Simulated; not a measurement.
**Ti: energies, forces and stress near the listed structure**

Aim: see how energy, forces, stress and gap of Ti answer to random distortions, further strains and shifts, swapped elements, distortions that keep the symmetry. Nothing is relaxed unless a step says so.

Program: an electronic-structure code. Level of theory: DFT PBE, scalar-relativistic, plane waves, PAW. These are calculated values, not measurements.

1 further run of the same task is left out (set aside as unsound or not needed).

## (1) The starting structure

The structure is hexagonal, space group P6_3/mmc (No. 194). Conventional cell: a = 2.950 Å, b = 2.950 Å, c = 4.686 Å, α = 90.00°, β = 90.00°, γ = 120.00°. Around Ti (site symmetry -6m2) lie 12 Ti at 2.90 to 2.95 Å.

Structure file:

```cif
data_structure
_symmetry_space_group_name_H-M 'P 1'
_symmetry_Int_Tables_number 1
_cell_length_a 2.9500
_cell_length_b 2.9500
_cell_length_c 4.6860
_cell_angle_alpha 90.000
_cell_angle_beta 90.000
_cell_angle_gamma 120.000
_cell_volume 35.32
loop_
_atom_site_label
_atom_site_type_symbol
_atom_site_fract_x
_atom_site_fract_y
_atom_site_fract_z
_atom_site_occupancy
Ti1 Ti 0.33333 0.66667 0.25000 1
Ti2 Ti 0.66667 0.33333 0.75000 1
```

The structure comes from the Crystallography Open Database.

## (2) Substitution of an element, cell strained: Ti → Co, first probe

The change: Co takes all sites of Ti, and lengths are scaled by 0.873 as a first guess of the size; strain xx, yy, zz, yz, xz, xy = +1.2, +1.2, +10.2, +0.0, +0.0, +0.0 %.

Contents of input.yaml:

```yaml
crystal:
  lattice:
    - [2.6048625657, 0.0, 0.0]
    - [-1.3024312829, 2.2558771553, 0.0]
    - [0.0, 0.0, 4.5057291114]
  atoms:
    - { symbol: Co, position: [0.3333333333, 0.6666666667, 0.25], spin: 3.0 }
    - { symbol: Co, position: [0.6666666667, 0.3333333333, 0.75], spin: 3.0 }
basis:
  ecutwfc: 420
kpoints:
  mp_grid: { grid: [9, 9, 4] }
hamiltonian:
  xc: pbe
scf:
  occupations: { method: gaussian, width: 0.1 }
  lower_state_search: "off"
output:
  forces: true
  stress: true
  eigenvalues: true
  populations: true
magnetization:
  spin_polarized: true
```

The program printed (excerpt; [...] marks lines left out):

```text
Warning: RAYON_NUM_THREADS=1 ignored (pool sized by the plan → 1); use --threads N
[...]
Pseudopotentials: kind: paw
Pseudopotential: Co, paw, valence charge 17, recommended cutoff 420 eV (normal), Co.paw
Functional definition: PBE
[...]
Crystal: 2 atoms, lattice volume = 26.477 Å³
Basis set: ecut = 420 eV, 537 PW (Γ), exchange–correlation on 36×36×64 points (8 copies of the dense FFT grid, shifted against one another)
Bands: 24, of which v1, the nominal top of the filled ones, is band 17 counted from 1 (16 counted from 0)
Symmetry: 24 space group operations
Space group: P63/mmc (ITA 194), of the structure as read, at distance tolerance 3.0e-5 Å
Magnetic group: BNS 194.263 (UNI 1493), of the structure as read, at distance tolerance 3.0e-5 Å
k-points: 36 of 324
[...]
Starting moments: Σ|m| = 6 μB on 2 of 2 sites
[...]
SCF iter   1: F=—  HF=-10251.394878 eV  |F-HF|=—  |Δ(HF+E_count)|=         —  Δρ=8.73e-2 (↑8.73e-2 ↓6.99e-2)  dr2=6.96e-2  dr2_m=1.48e0  M=4.069 μB ∫|m|=4.287 μB  β_m=0.30  ethr=2.05e-4  ⟨swp⟩=1.0  Hψ=8730  notcnv=0
[...]
spin=Collinear: Kerker preconditioning applied to the charge; magnetization (m = ρ↑ − ρ↓) channel mixes plain (no charge-response kernel on spin).
spin-set hold released at iteration 1 (the charge has settled, or the pull on large starting moments outlasts its swing): the magnetisation degrees of freedom join the quasi-Newton model from the next iteration; the mixer history was flushed
[...]
SCF iter  10: F=-10251.792558 eV  HF=-10251.792558 eV  |F-HF|=1.58e-9  |Δ(HF+E_count)|=   1.64e-8  Δρ=6.20e-6 (↑6.13e-6 ↓6.20e-6)  dr2=1.17e-9  dr2_m=8.82e-9  M=3.619 μB ∫|m|=4.002 μB  ethr=2.94e-10  ⟨swp⟩=6.0  Hψ=5778  notcnv=0
[...]
SCF converged after 10 iterations
Magnetization: 3.6186 μB (18.8093 up, 15.1907 down)
Absolute magnetization: 4.0028 μB (∫|ρ↑−ρ↓|, with the PAW one-centre terms)
Spin contamination: 0.0793 ħ² per cell (⟨S²⟩ above its minimum at these occupations)
Per-site moments (μB) at R_I (Å): [(1.8976728218409271, 1.0745058083599877), (1.8976728218409267, 1.0745058083599877)]
Free energy (F): -10251.792558 eV
[...]
E sigma→0 (E₀):  -10251.785129 eV
Entropy (-TS):   -0.014859 eV (-7.430 meV/atom)
Fermi energy:    14.732296 eV
[...]
--- Forces (eV/Å), atoms counted from 1 ---
  atom   1  Co     0.00000000     0.00000000     0.00000000
  atom   2  Co    -0.00000000     0.00000000     0.00000000
[...]
--- Stress (GPa, compression-positive) ---
      -21.757566       0.000000       0.000000
       -0.000000     -21.757566       0.000000
        0.000000       0.000000     -31.451152
  P = ⅓ Tr σ = -24.9888 GPa (-249.888 kbar)
--- Band table (eV; the first three rows and the last of 72) ---
  k-point 0 ↑: bands = ["-81.4284", "-81.4116", "-44.7901", "-44.6627", "-44.5671", "-44.5671", "-44.5512", "-44.5512", "6.7354", "10.1382", "11.9511", "12.2579", "12.2579", "12.4302", "12.4302", "12.7938", "12.7938", "13.4244", "13.4244", "14.0297", "18.4698", "35.4676", "35.5926", "36.8205"]
[...]
--- Löwdin populations: 2 sites ---
  site symbol       q [e]    m [muB]
     0     Co     16.7685     1.8862
     1     Co     16.7685     1.8862
  spilling = 0.013615 (of n_electrons = 34.000000)
```

Wall time 1.8 s (1 thread of an x86-64 CPU, shared host); peak memory 0.35 GiB.

By site:

```csv
atom,moment in the atom's sphere (μB),Löwdin electrons
Co1,1.90,16.77
Co2,1.90,16.77
```

The Löwdin counts miss 0.46 of the 34 electrons, which the atomic orbitals do not span, so they are no charges.

## (3) Substitution of an element, cell strained: Ti → Co

Contents of input.yaml:

```yaml
crystal:
  lattice:
    - [2.6048625657, 0.0, 0.0]
    - [-1.3024312829, 2.2558771553, 0.0]
    - [0.0, 0.0, 4.5057291114]
  atoms:
    - { symbol: Co, position: [0.3333333333, 0.6666666667, 0.25], spin: 2.09 }
    - { symbol: Co, position: [0.6666666667, 0.3333333333, 0.75], spin: 2.09 }
basis:
  ecutwfc: 420
kpoints:
  mp_grid: { grid: [18, 18, 10] }
hamiltonian:
  xc: pbe
scf:
  occupations: { method: gaussian, width: 0.1 }
output:
  forces: true
  stress: true
  eigenvalues: true
  populations: true
magnetization:
  spin_polarized: true
```

The program printed (excerpt; [...] marks lines left out):

```text
Warning: RAYON_NUM_THREADS=1 ignored (pool sized by the plan → 1); use --threads N
[...]
[... 3 set-up lines as earlier in the session ...]
[...]
Crystal: 2 atoms, lattice volume = 26.477 Å³
Basis set: ecut = 420 eV, 537 PW (Γ), exchange–correlation on 36×36×64 points (8 copies of the dense FFT grid, shifted against one another)
Bands: 24, of which v1, the nominal top of the filled ones, is band 17 counted from 1 (16 counted from 0)
[... 2 set-up lines as earlier in the session ...]
Magnetic group: BNS 194.263 (UNI 1493), of the structure as read, at distance tolerance 3.0e-5 Å
k-points: 222 of 3240
[...]
Starting moments: Σ|m| = 4.18 μB on 2 of 2 sites
[...]
Absolute magnetization: 3.9905 μB (∫|ρ↑−ρ↓|, with the PAW one-centre terms)
Spin contamination: 0.0825 ħ² per cell (⟨S²⟩ above its minimum at these occupations)
Per-site moments (μB) at R_I (Å): [(1.884789955800951, 1.0745058083599877), (1.884789955800951, 1.0745058083599877)]
Free energy (F): -10251.802476 eV
[...]
E sigma→0 (E₀):  -10251.796471 eV
Entropy (-TS):   -0.012009 eV (-6.005 meV/atom)
Fermi energy:    14.716950 eV
[...]
--- Forces (eV/Å), atoms counted from 1 ---
  atom   1  Co    -0.00000000    -0.00000000     0.00000000
  atom   2  Co     0.00000000     0.00000000     0.00000000
[...]
--- Stress (GPa, compression-positive) ---
      -22.414946       0.000000       0.000000
       -0.000000     -22.414946       0.000000
        0.000000       0.000000     -30.996543
  P = ⅓ Tr σ = -25.2755 GPa (-252.755 kbar)
--- Band table (eV; the first three rows and the last of 444) ---
[... band rows left out ...]
[...]
--- Löwdin populations: 2 sites ---
  site symbol       q [e]    m [muB]
     0     Co     16.7678     1.8719
     1     Co     16.7678     1.8719
  spilling = 0.013659 (of n_electrons = 34.000000)
```

It took 11 s on 1 thread of an x86-64 CPU, shared host; peak memory 0.54 GiB.

Site by site:

```csv
atom,moment in the atom's sphere (μB),Löwdin electrons
Co1,1.88,16.77
Co2,1.88,16.77
```

The Löwdin counts miss 0.46 of the 34 electrons, which the atomic orbitals do not span, so they are no charges.

## (4) A change within a subgroup

The change: strain xx, yy, zz, yz, xz, xy = +4.2, +4.2, -1.8, +0.0, +0.0, +0.0 %; atoms moved by 0.10 Å root mean square, at most 0.10 Å.

Contents of input.yaml:

```yaml
crystal:
  lattice:
    - [3.0744877701, 0.0, 0.0]
    - [-1.5372438851, 2.6625845125, 0.0]
    - [0.0, 0.0, 4.6025892]
  atoms:
    - { symbol: Ti, position: [0.3333333333, 0.6666666667, 0.2286598378] }
    - { symbol: Ti, position: [0.6666666667, 0.3333333333, 0.7713401622] }
basis:
  ecutwfc: 420
kpoints:
  mp_grid: { grid: [15, 15, 8] }
hamiltonian:
  xc: pbe
scf:
  occupations: { method: gaussian, width: 0.1 }
output:
  forces: true
  stress: true
  eigenvalues: true
```

The program printed (excerpt; [...] marks lines left out):

```text
Warning: RAYON_NUM_THREADS=1 ignored (pool sized by the plan → 1); use --threads N
[...]
[... 1 set-up line as earlier in the session ...]
Pseudopotential: Ti, paw, valence charge 12, recommended cutoff 420 eV (normal), Ti.paw
[... 1 set-up line as earlier in the session ...]
[...]
Crystal: 2 atoms, lattice volume = 37.677 Å³
Basis set: ecut = 420 eV, 735 PW (Γ), exchange–correlation on 48×48×64 points (8 copies of the dense FFT grid, shifted against one another)
Bands: 16, of which v1, the nominal top of the filled ones, is band 12 counted from 1 (11 counted from 0)
Symmetry: 12 space group operations
Space group: P-3m1 (ITA 164), of the structure as read, at distance tolerance 3.4e-5 Å
k-points: 192 of 1800
[...]
SCF iter   1: F=—  HF=-4999.179172 eV  |F-HF|=—  |Δ(HF+E_count)|=         —  Δρ=7.25e-3  dr2=1.56e-2  ethr=1.77e-3  ⟨swp⟩=3.6  Hψ=12211  notcnv=0
[...]
SCF iter   7: F=-4999.175191 eV  HF=-4999.175191 eV  |F-HF|=2.45e-9  |Δ(HF+E_count)|=   3.46e-8  Δρ=2.68e-6  dr2=4.03e-9  ethr=4.17e-10  ⟨swp⟩=5.0  Hψ=12108  notcnv=0
[...]
SCF converged after 7 iterations
Free energy (F): -4999.175191 eV
[...]
E sigma→0 (E₀):  -4999.170260 eV
Entropy (-TS):   -0.009862 eV (-4.931 meV/atom)
Fermi energy:    12.178601 eV
[...]
--- Forces (eV/Å), atoms counted from 1 ---
  atom   1  Ti    -0.00000000    -0.00000000     0.79379410
  atom   2  Ti     0.00000000     0.00000000    -0.79379410
[...]
--- Stress (GPa, compression-positive) ---
       -8.575244      -0.000000      -0.000000
       -0.000000      -8.575244       0.000000
       -0.000000      -0.000000      -1.137643
  P = ⅓ Tr σ = -6.0960 GPa (-60.960 kbar)
--- Band table (eV; the first three rows and the last of 192) ---
  k-point 0: bands = ["-44.8321", "-44.6873", "-21.4012", "-20.8822", "-20.8822", "-20.7539", "-20.7539", "-20.7521", "6.1783", "9.6493", "12.7334", "12.7334", "12.8246", "12.9906", "12.9906", "13.7049"]
[...]
```

Wall time 2.7 s (1 thread of an x86-64 CPU, shared host); peak memory 0.44 GiB.

## (5) A change within the space group

What differs from the listed cell: strain xx, yy, zz, yz, xz, xy = +3.2, +3.2, +1.7, +0.0, +0.0, +0.0 %.

Contents of input.yaml:

```yaml
crystal:
  lattice:
    - [3.0434242926, 0.0, 0.0]
    - [-1.5217121463, 2.6356827519, 0.0]
    - [0.0, 0.0, 4.76411562]
  atoms:
    - { symbol: Ti, position: [0.3333333333, 0.6666666667, 0.25] }
    - { symbol: Ti, position: [0.6666666667, 0.3333333333, 0.75] }
basis:
  ecutwfc: 420
kpoints:
  mp_grid: { grid: [18, 18, 10] }
hamiltonian:
  xc: pbe
scf:
  occupations: { method: gaussian, width: 0.1 }
output:
  forces: true
  stress: true
  eigenvalues: true
```

The program printed (excerpt; [...] marks lines left out):

```text
Warning: RAYON_NUM_THREADS=1 ignored (pool sized by the plan → 1); use --threads N
[...]
[... 3 set-up lines as earlier in the session ...]
[...]
Crystal: 2 atoms, lattice volume = 38.215 Å³
Basis set: ecut = 420 eV, 747 PW (Γ), exchange–correlation on 48×48×64 points (8 copies of the dense FFT grid, shifted against one another)
Bands: 16, of which v1, the nominal top of the filled ones, is band 12 counted from 1 (11 counted from 0)
[... 1 set-up line as earlier in the session ...]
Space group: P63/mmc (ITA 194), of the structure as read, at distance tolerance 3.4e-5 Å
k-points: 222 of 3240
[...]
SCF iter   1: F=—  HF=-4999.237161 eV  |F-HF|=—  |Δ(HF+E_count)|=         —  Δρ=5.16e-3  dr2=5.75e-3  ethr=1.77e-3  ⟨swp⟩=3.6  Hψ=14186  notcnv=0
[...]
SCF iter   6: F=-4999.236038 eV  HF=-4999.236038 eV  |F-HF|=8.19e-12  |Δ(HF+E_count)|=   1.26e-9  Δρ=8.79e-7  dr2=2.05e-10  ethr=1.59e-10  ⟨swp⟩=2.1  Hψ=10942  notcnv=0
[...]
SCF converged after 6 iterations
Free energy (F): -4999.236038 eV
[...]
E sigma→0 (E₀):  -4999.230668 eV
Entropy (-TS):   -0.010740 eV (-5.370 meV/atom)
Fermi energy:    11.950971 eV
[...]
--- Forces (eV/Å), atoms counted from 1 ---
  atom   1  Ti     0.00000000    -0.00000000     0.00000000
  atom   2  Ti     0.00000000     0.00000000     0.00000000
[...]
--- Stress (GPa, compression-positive) ---
       -9.133800      -0.000000       0.000000
       -0.000000      -9.133800       0.000000
        0.000000       0.000000      -8.314529
  P = ⅓ Tr σ = -8.8607 GPa (-88.607 kbar)
--- Band table (eV; the first three rows and the last of 222) ---
  k-point 0: bands = ["-45.0502", "-44.9530", "-21.5632", "-21.0818", "-21.0818", "-21.0305", "-21.0013", "-21.0013", "5.9800", "9.4884", "12.5830", "12.6464", "12.6464", "12.8139", "13.0964", "13.0964"]
[...]
```

Run time: 3.1 s. Hardware: 1 thread of an x86-64 CPU, shared host; peak memory 0.46 GiB.

## (6) Random moves and strain, cell strained

The change: strain xx, yy, zz, yz, xz, xy = +3.9, +3.7, +3.3, +0.0, +0.2, +0.5 %; atoms moved by 0.03 Å root mean square, at most 0.03 Å.

Contents of input.yaml:

```yaml
crystal:
  lattice:
    - [3.0641332776, 0.0147499893, 0.0047199966]
    - [-1.5192927734, 2.6406984067, -0.0022833551]
    - [0.0074976, 0.00014058, 4.84148148]
  atoms:
    - { symbol: Ti, position: [0.3386751293, 0.6763739867, 0.2535894153] }
    - { symbol: Ti, position: [0.6613248707, 0.3236260133, 0.7464105847] }
basis:
  ecutwfc: 420
kpoints:
  mp_grid: { grid: [14, 14, 8] }
hamiltonian:
  xc: pbe
scf:
  occupations: { method: gaussian, width: 0.1 }
output:
  forces: true
  stress: true
  eigenvalues: true
```

The program printed (excerpt; [...] marks lines left out):

```text
Warning: RAYON_NUM_THREADS=1 ignored (pool sized by the plan → 1); use --threads N
[...]
[... 3 set-up lines as earlier in the session ...]
[...]
Crystal: 2 atoms, lattice volume = 39.283 Å³
Basis set: ecut = 420 eV, 759 PW (Γ), exchange–correlation on 48×48×72 points (8 copies of the dense FFT grid, shifted against one another)
Bands: 16, of which v1, the nominal top of the filled ones, is band 12 counted from 1 (11 counted from 0)
Symmetry: 2 space group operations
Space group: P-1 (ITA 2), of the structure as read, at distance tolerance 3.4e-5 Å
k-points: 788 of 1568
[...]
SCF iter   1: F=—  HF=-4999.168842 eV  |F-HF|=—  |Δ(HF+E_count)|=         —  Δρ=5.27e-3  dr2=6.53e-3  ethr=1.77e-3  ⟨swp⟩=3.6  Hψ=50738  notcnv=0
[...]
SCF iter   6: F=-4999.167486 eV  HF=-4999.167486 eV  |F-HF|=7.82e-9  |Δ(HF+E_count)|=   6.08e-8  Δρ=8.00e-6  dr2=2.11e-8  ethr=4.17e-10  ⟨swp⟩=5.0  Hψ=53114  notcnv=0
[...]
SCF converged after 6 iterations
Free energy (F): -4999.167486 eV
[...]
E sigma→0 (E₀):  -4999.162134 eV
Entropy (-TS):   -0.010704 eV (-5.352 meV/atom)
Fermi energy:    11.551806 eV
[...]
--- Forces (eV/Å), atoms counted from 1 ---
  atom   1  Ti    -0.02456106    -0.08353885    -0.02817742
  atom   2  Ti     0.02456106     0.08353885     0.02817742
[...]
--- Stress (GPa, compression-positive) ---
      -11.447423      -0.516880      -0.103137
       -0.516880     -10.230155       0.054738
       -0.103137       0.054738     -10.903993
  P = ⅓ Tr σ = -10.8605 GPa (-108.605 kbar)
--- Band table (eV; the first three rows and the last of 788) ---
  k-point 0: bands = ["-45.4923", "-45.4084", "-21.9759", "-21.5374", "-21.5273", "-21.4982", "-21.4680", "-21.4563", "5.6559", "9.1427", "12.0337", "12.1937", "12.2955", "12.3438", "12.5992", "12.7160"]
[...]
```

It took 11 s on 1 thread of an x86-64 CPU, shared host; peak memory 0.73 GiB.

## (7) One element swapped, cell strained: Ti → Cr, first probe

What differs from the listed cell: Cr takes all sites of Ti, and lengths are scaled by 0.921 as a first guess of the size; strain xx, yy, zz, yz, xz, xy = -2.0, -2.0, -0.5, +0.0, +0.0, +0.0 %.

Contents of input.yaml:

```yaml
crystal:
  lattice:
    - [2.6636307637, 0.0, 0.0]
    - [-1.3318153819, 2.3067719077, 0.0]
    - [0.0, 0.0, 4.29586748]
  atoms:
    - { symbol: Cr, position: [0.3333333333, 0.6666666667, 0.25], spin: 3.0 }
    - { symbol: Cr, position: [0.6666666667, 0.3333333333, 0.75], spin: 3.0 }
basis:
  ecutwfc: 420
kpoints:
  mp_grid: { grid: [9, 9, 4] }
hamiltonian:
  xc: pbe
scf:
  occupations: { method: gaussian, width: 0.1 }
  lower_state_search: "off"
output:
  forces: true
  stress: true
  eigenvalues: true
  populations: true
magnetization:
  spin_polarized: true
```

The program printed (excerpt; [...] marks lines left out):

```text
[...]
SCF converged after 16 iterations
Magnetization: 1.2288 μB (14.6144 up, 13.3856 down)
Absolute magnetization: 1.2295 μB (∫|ρ↑−ρ↓|, with the PAW one-centre terms)
Spin contamination: 0.0025 ħ² per cell (⟨S²⟩ above its minimum at these occupations)
Per-site moments (μB) at R_I (Å): [(0.5584427683674286, 1.0897025572231969), (0.5584427683674285, 1.0897025572231969)]
Free energy (F): -6754.391039 eV
[...]
E sigma→0 (E₀):  -6754.380520 eV
Entropy (-TS):   -0.021037 eV (-10.518 meV/atom)
Fermi energy:    16.461448 eV
[...]
--- Forces (eV/Å), atoms counted from 1 ---
  atom   1  Cr    -0.00000000     0.00000000    -0.00000000
  atom   2  Cr     0.00000000    -0.00000000     0.00000000
[...]
--- Stress (GPa, compression-positive) ---
      -21.485777      -0.000000      -0.000000
       -0.000000     -21.485777      -0.000000
       -0.000000      -0.000000     -12.306167
  P = ⅓ Tr σ = -18.4259 GPa (-184.259 kbar)
--- Band table (eV; the first three rows and the last of 72) ---
  k-point 0 ↑: bands = ["-55.3269", "-55.2080", "-26.8653", "-26.4190", "-26.4190", "-26.3342", "-26.3342", "-26.2486", "9.1012", "12.7316", "15.8601", "15.8601", "15.9517", "16.2811", "16.2811", "16.7451", "16.7451", "17.0417", "18.1444", "18.1444", "24.5506"]
[...]
--- Löwdin populations: 2 sites ---
  site symbol       q [e]    m [muB]
     0     Cr     13.9112     0.6100
     1     Cr     13.9112     0.6100
  spilling = 0.006345 (of n_electrons = 28.000000)
```

Run time: 2.2 s. Hardware: 1 thread of an x86-64 CPU, shared host; peak memory 0.35 GiB.

Per atom:

```csv
atom,moment in the atom's sphere (μB),Löwdin electrons
Cr1,0.56,13.91
Cr2,0.56,13.91
```

The Löwdin counts miss 0.18 of the 28 electrons, which the atomic orbitals do not span, so they are no charges.

## (8) One element swapped, cell strained: Ti → Cr

Contents of input.yaml:

```yaml
crystal:
  lattice:
    - [2.6636307637, 0.0, 0.0]
    - [-1.3318153819, 2.3067719077, 0.0]
    - [0.0, 0.0, 4.29586748]
  atoms:
    - { symbol: Cr, position: [0.3333333333, 0.6666666667, 0.25], spin: 0.61 }
    - { symbol: Cr, position: [0.6666666667, 0.3333333333, 0.75], spin: 0.61 }
basis:
  ecutwfc: 420
kpoints:
  mp_grid: { grid: [18, 18, 10] }
hamiltonian:
  xc: pbe
scf:
  occupations: { method: gaussian, width: 0.1 }
output:
  forces: true
  stress: true
  eigenvalues: true
  populations: true
magnetization:
  spin_polarized: true
```

The program printed (excerpt; [...] marks lines left out):

```text
Warning: RAYON_NUM_THREADS=1 ignored (pool sized by the plan → 1); use --threads N
[...]
[... 1 set-up line as earlier in the session ...]
Pseudopotential: Cr, paw, valence charge 14, recommended cutoff 420 eV (normal), Cr.paw
[... 1 set-up line as earlier in the session ...]
[...]
Crystal: 2 atoms, lattice volume = 26.395 Å³
Basis set: ecut = 420 eV, 537 PW (Γ), exchange–correlation on 36×36×60 points (8 copies of the dense FFT grid, shifted against one another)
Bands: 19, of which v1, the nominal top of the filled ones, is band 14 counted from 1 (13 counted from 0)
[... 2 set-up lines as earlier in the session ...]
Magnetic group: BNS 194.263 (UNI 1493), of the structure as read, at distance tolerance 3.0e-5 Å
k-points: 222 of 3240
[...]
Starting moments: Σ|m| = 1.22 μB on 2 of 2 sites
[...]
Free energy (F): -6754.388683 eV
[...]
E sigma→0 (E₀):  -6754.377922 eV
Entropy (-TS):   -0.021522 eV (-10.761 meV/atom)
Fermi energy:    16.457398 eV
[...]
--- Forces (eV/Å), atoms counted from 1 ---
  atom   1  Cr    -0.00000000     0.00000000    -0.00000000
  atom   2  Cr     0.00000000     0.00000000     0.00000000
[...]
--- Stress (GPa, compression-positive) ---
      -21.317960      -0.000000      -0.000000
       -0.000000     -21.317960      -0.000000
       -0.000000      -0.000000     -12.999452
  P = ⅓ Tr σ = -18.5451 GPa (-185.451 kbar)
--- Band table (eV; the first three rows and the last of 444) ---
  k-point 0 ↑: bands = ["-55.3104", "-55.1915", "-26.8542", "-26.4007", "-26.4007", "-26.3159", "-26.3159", "-26.2371", "9.1070", "12.7437", "15.8770", "15.8770", "15.9659", "16.2986", "16.2986", "16.7549", "16.7549", "17.0440", "18.1551"]
[...]
--- Löwdin populations: 2 sites ---
  site symbol       q [e]    m [muB]
     0     Cr     13.9123     0.5887
     1     Cr     13.9123     0.5887
  spilling = 0.006266 (of n_electrons = 28.000000)
```

It took 12 s on 1 thread of an x86-64 CPU, shared host; peak memory 0.51 GiB.

Per atom:

```csv
atom,moment in the atom's sphere (μB),Löwdin electrons
Cr1,0.54,13.91
Cr2,0.54,13.91
```

The Löwdin counts miss 0.18 of the 28 electrons, which the atomic orbitals do not span, so they are no charges.

## (9) Results

| step | case | energy (meV/atom) | pressure (GPa) | largest force (eV/Å) | gap on the mesh (eV) |
| --- | --- | --- | --- | --- | --- |
| 3 | substitution of an element, cell strained: Ti → Co | n/a | -25.3 | 0.00 | 0.00 |
| 4 | a change within a subgroup | +0.0 | -6.1 | 0.79 | 0.00 |
| 5 | a change within the space group | -30.2* | -8.9 | 0.00 | 0.00 |
| 6 | random moves and strain, cell strained | +4.1* | -10.9 | 0.09 | 0.00 |
| 8 | one element swapped, cell strained: Ti → Cr | n/a | -18.5 | 0.00 | 0.00 |

Energies are counted from step 4, with the smearing taken to zero; a star marks another k mesh, which can shift energies by itself, so starred rows don't rank against the others. Other atoms or functionals have another zero of energy (n/a). A gap of 0.00 means none on the mesh at this level.

What this shows: Among the distorted cells of the listed formula and level the largest force, 0.79 eV/Å, comes in step 4, shared by 2 atoms. The distorted cells of the listed formula and level show no gap on the mesh.
